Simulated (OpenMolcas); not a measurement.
# Tc⁵⁺ among point charges: CASSCF and CASPT2 levels and susceptibility

Aim: the splitting of the states of Tc⁵⁺ in the field of 5 point charges, its lowest levels with spin-orbit coupling and its magnetic susceptibility.

Program: OpenMolcas 26.06. Level of theory: state-averaged CASSCF and CASPT2, spin-orbit coupling by RASSI with atomic mean-field integrals. These are calculated values, not measurements, unless marked.

## 1. The system

```
Species                           : Tc⁵⁺ (technetium, Z = 43, 38 electrons)
Basis                             : ANO-RCC-VDZP [6s5p3d1f], 43 functions
Scalar Hamiltonian                : DKH2, point nucleus
Inactive shells                   : 1s 2s 2p 3s 3p 3d 4s 4p
Active space                      : 2 electrons in 5 orbitals (4d)
Some configurations of this space : 4d²
Orbitals                          : optimised for each spin and parity, averaged over all roots
```

Outer shells as boxes (Hund's rule):

4d2
```
4d [↑ ][↑ ][  ][  ][  ]
```

The ion sits among 5 point charges of -2 e arranged as a square pyramid (C4v), 2.16 Å from the ion, with the axial distance 2.441 Å.

The work runs as a chain of OpenMolcas steps in one folder; each step below is one input file. Labels, J, g values, rates, χT and fits are worked out afterwards by a script from the matrices that RASSI stores.

## 2. Basis and integrals

Input file a.inp:

```
&GATEWAY
Coord
1

Tc 0.0 0.0 0.0
Basis=ANO-RCC-VDZP
Group=NoSym
NoMove
AngMom=0.0 0.0 0.0
AMFI
XField
5 Angstrom 0
2.160000 0.000000 0.000000 -2.000000
0.000000 2.160000 0.000000 -2.000000
-2.160000 0.000000 0.000000 -2.000000
0.000000 -2.160000 0.000000 -2.000000
0.000000 0.000000 2.440800 -2.000000
&SEWARD
```

Launch:

```sh
> OMP_NUM_THREADS=1 MOLCAS_MEM=1689 MOLCAS_PROJECT=a pymolcas a.inp > a.log
```

The log of the run:

```text
Basis set label: TC.ANO-RCC...6S5P3D1F.

      Electronic valence basis set:
      ------------------
      Associated Effective Charge  43.000000 au
      Associated Actual Charge     43.000000 au
      Nuclear Model: Point charge

      Shell  nPrim  nBasis  Cartesian Spherical Contaminant
         s      21       6        X
         p      18       5        X
         d      13       3                 X
         f       6       1                 X
                  Relativistic Douglas-Kroll-Hess integrals:
                    - DKH order of Hamiltonian: 2
                    - DKH order of Properties : 0
                  Atomic mean-field integrals
```

## 3. Reference wave functions, triplets, 10 roots

Input file a.inp:

```
&RASSCF
FileOrb=start.orb
Symmetry=1
Spin=3
nActEl=2 0 0
Inactive=18
Ras2=5
CIRoot=10 10 1
SDav=10
CIMx=300
Iter=120 100
PrWF=0.3
OrbListing=Nothing
MaxOrb=0
>>> COPY $Project.JobIph JOB001
```

start.orb holds the contracted functions of the basis, ordered by shell, or the orbitals of the step before.

The log of the run:

```text
Wave function specifications:
      -----------------------------

      Number of closed shell electrons          36
      Number of electrons in active shells       2
      Max number of holes in RAS1 space          0
      Max nr of electrons in RAS3 space          0
      Number of inactive orbitals               18
      Number of active orbitals                  5
      Number of secondary orbitals              20
      Spin quantum number                      1.0
      State symmetry                             1
Orbital specifications:
      -----------------------

      Symmetry species                           1
                                                 a
      Frozen orbitals                            0
      Inactive orbitals                         18
      Active orbitals                            5
      RAS1 orbitals                              0
      RAS2 orbitals                              5
      RAS3 orbitals                              0
      Secondary orbitals                        20
      Deleted orbitals                           0
      Number of basis functions                 43
      Number of CSFs                            10
      Number of root(s) required                10
      Iter CI   SX   CI       RASSCF       Energy    max ROT     max BLB   max BLB  Level Ln srch  Step   QN
          iter iter root      energy       change     param      element    value   shift minimum  type update
 Nr of preliminary CI iterations:   1
      Total energies have been shifted. Add                -4000.00 au
        1   1    9    0  -288.68636196    0.00E+00   2.84E-01*  16  29 1 -4.46E-01*  0.00   0.00    SX    NO
        2   1    8    0  -289.03804303   -3.52E-01*  2.39E-02   18  31 1  6.19E-02*  0.00   0.00    SX    NO
        3   1    7    0  -289.04135585   -3.31E-03* -1.06E-02    7  29 1  6.80E-03*  0.00   0.00    SX    NO
        4   1    6    0  -289.04146492   -1.09E-04* -5.73E-03   18  31 1  1.97E-03*  0.00   0.00    SX    NO
        5   1    6    0  -289.04147740   -1.25E-05* -2.10E-03   18  21 1  5.91E-04*  0.00   0.69    QN   YES
        6   1    6    0  -289.04148079   -3.39E-06*  2.25E-04   18  21 1  1.12E-04*  0.00   0.98    QN   YES
        7   1    5    0  -289.04148081   -2.46E-08* -6.33E-05   16  22 1 -3.85E-05   0.00   0.72    QN   YES
        8   1    3    0  -289.04148082   -4.72E-09   2.15E-06   18  21 1  3.59E-06   0.00   1.00    QN   YES
      Convergence after  8 iterations
        9   1    3    0  -289.04148082   -3.64E-12   2.15E-06   18  21 1  7.34E-07   0.00   1.00    QN   YES
      Natural orbitals and occupation numbers for root  1
      sym 1:   0.038018   0.961982  -0.000000   0.961982   0.038018
      Natural orbitals and occupation numbers for root  2
      sym 1:   0.000000   0.044055   0.955945   0.955945   0.044055
      Natural orbitals and occupation numbers for root  3
      sym 1:   0.955945   0.955945  -0.000000   0.044055   0.044055
::    RASSCF root number  1 Total energy:  -4289.08651943
::    RASSCF root number  2 Total energy:  -4289.07825224
::    RASSCF root number  3 Total energy:  -4289.07825224
::    RASSCF root number  4 Total energy:  -4289.06499187
::    RASSCF root number  5 Total energy:  -4289.05234618
::    RASSCF root number  6 Total energy:  -4289.05234618
::    RASSCF root number  7 Total energy:  -4289.04098081
::    RASSCF root number  8 Total energy:  -4289.00442298
::    RASSCF root number  9 Total energy:  -4289.00442298
::    RASSCF root number 10 Total energy:  -4288.95227326
```

## 4. CASSCF: singlets, 15 roots

Input file a.inp:

```
&RASSCF
FileOrb=start.orb
Symmetry=1
Spin=1
nActEl=2 0 0
Inactive=18
Ras2=5
CIRoot=15 15 1
SDav=15
CIMx=300
Iter=120 100
PrWF=0.3
OrbListing=Nothing
MaxOrb=0
>>> COPY $Project.JobIph JOB002
```

The log of the run:

```text
Wave function specifications:
      -----------------------------

      Number of closed shell electrons          36
      Number of electrons in active shells       2
      Max number of holes in RAS1 space          0
      Max nr of electrons in RAS3 space          0
      Number of inactive orbitals               18
      Number of active orbitals                  5
      Number of secondary orbitals              20
      Spin quantum number                      0.0
      State symmetry                             1
Orbital specifications:
      -----------------------

      Symmetry species                           1
                                                 a
      Frozen orbitals                            0
      Inactive orbitals                         18
      Active orbitals                            5
      RAS1 orbitals                              0
      RAS2 orbitals                              5
      RAS3 orbitals                              0
      Secondary orbitals                        20
      Deleted orbitals                           0
      Number of basis functions                 43
      Number of CSFs                            15
      Number of root(s) required                15
      Iter CI   SX   CI       RASSCF       Energy    max ROT     max BLB   max BLB  Level Ln srch  Step   QN
          iter iter root      energy       change     param      element    value   shift minimum  type update
 Nr of preliminary CI iterations:   1
      Total energies have been shifted. Add                -4000.00 au
        1   1    8    0  -288.97587053    0.00E+00  -8.99E-03   19  32 1 -3.92E-03*  0.00   0.00    SX    NO
        2   1    7    0  -288.97604086   -1.70E-04*  3.28E-03   17  29 1 -2.44E-03*  0.00   0.00    SX    NO
        3   1    6    0  -288.97605137   -1.05E-05*  1.68E-03   16  31 1  6.00E-04*  0.00   0.00    SX    NO
        4   1    6    0  -288.97605271   -1.35E-06*  8.32E-04   16  31 1 -2.04E-04*  0.00   0.00    SX    NO
        5   1    6    0  -288.97605297   -2.57E-07*  2.74E-04   16  31 1  7.34E-05   0.00   0.67    QN   YES
        6   1    4    0  -288.97605305   -8.00E-08*  1.12E-05   17  29 1  5.25E-06   0.00   1.00    QN   YES
        7   1    4    0  -288.97605305   -9.37E-11   2.84E-06   17  29 1 -1.63E-06   0.00   0.78    QN   YES
      Convergence after  7 iterations
        8   1    4    0  -288.97605305   -4.55E-12   2.84E-06   16  21 1  7.52E-08   0.00   0.78    QN   YES
      Natural orbitals and occupation numbers for root  1
      sym 1:   0.190227   0.809773   0.190227   0.809773  -0.000000
      Natural orbitals and occupation numbers for root  2
      sym 1:   0.000000   0.923910   0.076090   0.923910   0.076090
      Natural orbitals and occupation numbers for root  3
      sym 1:   0.081891   0.081891   0.918109   0.918109  -0.000000
::    RASSCF root number  1 Total energy:  -4289.02867471
::    RASSCF root number  2 Total energy:  -4289.02569386
::    RASSCF root number  3 Total energy:  -4289.01788277
::    RASSCF root number  4 Total energy:  -4289.01788277
::    RASSCF root number  5 Total energy:  -4289.01450510
::    RASSCF root number  6 Total energy:  -4288.99695378
::    RASSCF root number  7 Total energy:  -4288.99231897
::    RASSCF root number  8 Total energy:  -4288.99231897
::    RASSCF root number  9 Total energy:  -4288.99016811
::    RASSCF root number 10 Total energy:  -4288.96858493
::    RASSCF root number 11 Total energy:  -4288.96030769
::    RASSCF root number 12 Total energy:  -4288.96030769
::    RASSCF root number 13 Total energy:  -4288.92414482
::    RASSCF root number 14 Total energy:  -4288.92223345
::    RASSCF root number 15 Total energy:  -4288.82881815
```

## 5. State interaction with spin-orbit coupling

Input file a.inp:

```
&RASSI
NrOfJobIphs=2 10 15
1 2 3 4 5 6 7 8 9 10
1 2 3 4 5 6 7 8 9 10 11 12 13 14 15
IphNames
JOB001
JOB002
EJob
SpinOrbit
DIPRint=1.0
SOCoupling=1000.0
Subsets=2
Property=9
'ANGMOM' 1 'ANGMOM' 2 'ANGMOM' 3 'MLTPL  1' 1 'MLTPL  1' 2 'MLTPL  1' 3
'AMFI' 1 'AMFI' 2 'AMFI' 3
SOProperty=3
'ANGMOM' 1 'ANGMOM' 2 'ANGMOM' 3
```

The log of the run:

```text
SPIN-FREE ENERGIES:
  (Shifted by EMIN (a.u.) =      -4289.0865194289)

 SF State       Relative EMIN(au)   Rel lowest level(eV)    D:o, cm**(-1)      L_eff

     1             0.0000000000        0.0000000000              0.0000         2.9
     2             0.0082671868        0.2249616136           1814.4378         2.9
     3             0.0082671868        0.2249616136           1814.4378         2.9
     4             0.0215275630        0.5857948327           4724.7540         3.0
     5             0.0341732465        0.9299014089           7500.1607         2.9
     6             0.0341732465        0.9299014089           7500.1607         2.9
     7             0.0455386218        1.2391690270           9994.5722         3.0
    11             0.0578447189        1.5740349895          12695.4484         2.4
    12             0.0608255670        1.6551479966          13349.6689         2.7
    13             0.0686366634        1.8676987583          15064.0064         3.2
    14             0.0686366634        1.8676987583          15064.0064         3.2
    15             0.0720143296        1.9596097368          15805.3184         3.4
     8             0.0820964441        2.2339580489          18018.0868         1.5
     9             0.0820964441        2.2339580489          18018.0868         1.5
    16             0.0895656459        2.4372053848          19657.3871         2.8
    17             0.0942004630        2.5633251842          20674.6119         3.3
    18             0.0942004630        2.5633251842          20674.6119         3.3
    19             0.0963513224        2.6218530500          21146.6710         3.7
    20             0.1179345013        3.2091612655          25883.6312         3.5
    21             0.1262117423        3.4343964688          27700.2756         3.8
    22             0.1262117423        3.4343964688          27700.2756         3.8
    10             0.1342461696        3.6530243734          29463.6286         1.2
    23             0.1623746044        4.4184380777          35637.1065         3.8
    24             0.1642859776        4.4704491907          36056.6044         4.0
    25             0.2577012806        7.0124090814          56558.8936         0.8
     Dipole printing threshold changed to   1.00000000E+00

++ Dipole transition strengths (spin-free states):
   -----------------------------------------------
     for osc. strength at least  1.00000000E+00

  ( Max oscillator strength is only    4.3099122455475253E-005 )
--
Eigenvalues of complex Hamiltonian:
   -----------------------------------
  (Shifted by EMIN (a.u.) =      -4289.0865194289)

 SO State       Relative EMIN(au)   Rel lowest level(eV)    D:o, cm**(-1)     J-value

     1            -0.0067137941        0.0000000000              0.0000         2.1
     2            -0.0038948844        0.0767064397            618.6792         2.3
     3            -0.0038948844        0.0767064397            618.6792         2.3
     4             0.0056548078        0.3365668032           2714.5943         1.9
     5             0.0060588413        0.3475611156           2803.2694         2.8
     6             0.0091972138        0.4329605814           3492.0626         3.1
     7             0.0091972138        0.4329605814           3492.0626         3.1
     8             0.0093840341        0.4380442213           3533.0649         2.7
     9             0.0113913843        0.4926670031           3973.6274         3.7
    10             0.0217325453        0.7740643284           6243.2499         3.0
    11             0.0217325453        0.7740643284           6243.2499         3.0
    12             0.0233375108        0.8177376633           6595.4991         1.1
    13             0.0233479784        0.8180225016           6597.7964         2.9
    14             0.0284997501        0.9582093508           7728.4796         2.2
    15             0.0331332169        1.0842924058           8745.4080         1.6
    16             0.0331332169        1.0842924058           8745.4080         1.6
    17             0.0407319036        1.2910632062          10413.1270         1.5
    18             0.0408751308        1.2949606166          10444.5618         1.5
    19             0.0470418834        1.4627665036          11798.0075         3.0
    20             0.0472704989        1.4689874471          11848.1828         2.7
    21             0.0472704989        1.4689874471          11848.1828         2.7
    22             0.0597489840        1.8085443243          14586.8937         1.6
    23             0.0606289527        1.8324894938          14780.0245         2.0
    24             0.0688796740        2.0570030565          16590.8485         2.9
    25             0.0688796740        2.0570030565          16590.8485         2.9
    26             0.0726191336        2.1587589383          17411.5651         3.4
    27             0.0779115656        2.3027733480          18573.1196         1.7
    28             0.0800160932        2.3600404629          19035.0100         1.4
    29             0.0809922476        2.3866029773          19249.2512         2.1
    30             0.0809922476        2.3866029773          19249.2512         2.1
    31             0.0841778571        2.4732878267          19948.4116         1.7
    32             0.0850177719        2.4961430741          20132.7516         1.5
    33             0.0909967156        2.6588384190          21444.9781         2.5
    34             0.0960790605        2.7971360684          22560.4239         2.8
    35             0.0960790605        2.7971360684          22560.4239         2.8
    36             0.0979401978        2.8477801959          22968.8963         3.1
    37             0.1190341744        3.4217765399          27598.4890         2.9
    38             0.1262911228        3.6192481656          29191.2051         2.8
    39             0.1262911228        3.6192481656          29191.2051         2.8
    40             0.1346997579        3.8480587830          31036.6872         1.9
    41             0.1352174052        3.8621446840          31150.2976         1.6
Weights of the five most important spin-orbit-free states for each spin-orbit state.

 SO State  Total energy (au)           Spin-free states, spin, and weights
 -------------------------------------------------------------------------------------------------------
    1        -0.006714       1 1.0  0.6481    3 1.0  0.1703    2 1.0  0.1703   16 0.0  0.0051    6 1.0  0.0019
    2        -0.003895       1 1.0  0.7404    3 1.0  0.1293    2 1.0  0.1085    4 1.0  0.0123   14 0.0  0.0040
    3        -0.003895       1 1.0  0.7404    2 1.0  0.1293    3 1.0  0.1085    4 1.0  0.0123   13 0.0  0.0040
    4         0.005655       3 1.0  0.3852    2 1.0  0.3852    4 1.0  0.1759    6 1.0  0.0179    5 1.0  0.0179
    5         0.006059       2 1.0  0.4976    3 1.0  0.4976    5 1.0  0.0023    6 1.0  0.0023   24 0.0  0.0000
    6         0.009197       2 1.0  0.6124    1 1.0  0.2452    4 1.0  0.1251    7 1.0  0.0131   17 0.0  0.0013
    7         0.009197       3 1.0  0.6124    1 1.0  0.2452    4 1.0  0.1251    7 1.0  0.0131   18 0.0  0.0013
    8         0.009384       3 1.0  0.4892    2 1.0  0.4892    7 1.0  0.0118   11 0.0  0.0034    5 1.0  0.0030
    9         0.011391       1 1.0  0.3470    2 1.0  0.3204    3 1.0  0.3204   15 0.0  0.0103    5 1.0  0.0007
   10         0.021733       4 1.0  0.8028    3 1.0  0.0716    2 1.0  0.0709    7 1.0  0.0217    5 1.0  0.0073
   11         0.021733       4 1.0  0.8028    2 1.0  0.0716    3 1.0  0.0709    7 1.0  0.0217    6 1.0  0.0073
   12         0.023338       6 1.0  0.4311    5 1.0  0.4311    7 1.0  0.0701   11 0.0  0.0644   19 0.0  0.0017
```

These steps: 5.2 s of run time, 1 thread of Arm Neoverse V1, shared host.

Spin-free states:

```csv
state,degeneracy,E (cm-1),free-ion L (%)
triplet,1,0,F (93)
triplet,2,1814,F (92)
triplet,1,4725,F (100)
triplet,2,7500,F (92)
triplet,1,9995,F (100)
singlet,1,12695,D (84)
singlet,1,13350,D (70)
singlet,2,15064,G (52)
singlet,1,15805,G (67)
triplet,2,18018,P (84)
singlet,1,19657,D (59)
singlet,2,20675,G (59)
singlet,1,21147,G (84)
singlet,1,25884,G (70)
singlet,2,27700,G (89)
triplet,1,29464,P (93)
singlet,1,35637,G (92)
singlet,1,36057,G (100)
singlet,1,56559,S (87)
```

With spin-orbit coupling:

```csv
E (cm-1),Degeneracy,2S+1,g
0.0,1,3,
618.7,2,3,0.00 0.00 3.37
2715,1,3,
2803,1,3,
3492,2,3,0.00 0.00 1.57
3533,1,3,
3974,1,3,
6243,2,3,0.00 0.00 1.89
6595,1,3,
6598,1,3,
7728,1,3,
8745,2,3,0.00 0.00 5.07
10413,1,3,
10445,1,3,
11798,1,3,
11848,2,3,0.00 0.00 5.50
14587,1,1,
14780,1,1,
16591,2,1,0.00 0.00 1.80
17412,1,1,
18573,1,3,
19035,1,3,
19249,2,3,0.00 0.00 1.65
19948,1,3,
```

Principal g values are given for doublets only; a zero marks a field direction without first-order Zeeman splitting.

Powder χT (cm³ K/mol): 0.00 at 2 K, 0.00 at 5 K, 0.00 at 10 K, 0.00 at 20 K, 0.01 at 50 K, 0.02 at 100 K, 0.04 at 150 K, 0.06 at 200 K, 0.08 at 250 K, 0.11 at 300 K.

Orbitals of the lowest block (energies include the constant potential of the surroundings):

```csv
shell,space,energy (hartree),mean occupation,⟨r²⟩ (bohr²)
1s,inactive,-777.4337,2.000,0.00155
2s,inactive,-113.8862,2.000,0.0262
2p,inactive,-101.7536,6.000,0.0207
3s,inactive,-21.1227,2.000,0.195
3p,inactive,-17.0215,6.000,0.199
3d,inactive,-10.3616,10.000,0.189
4s,inactive,-3.2181,2.000,1.25
4p,inactive,-1.9327,6.000,1.45
4d,RAS2,,2.000,2.34
```

(Part 1 of 2 ends here.)
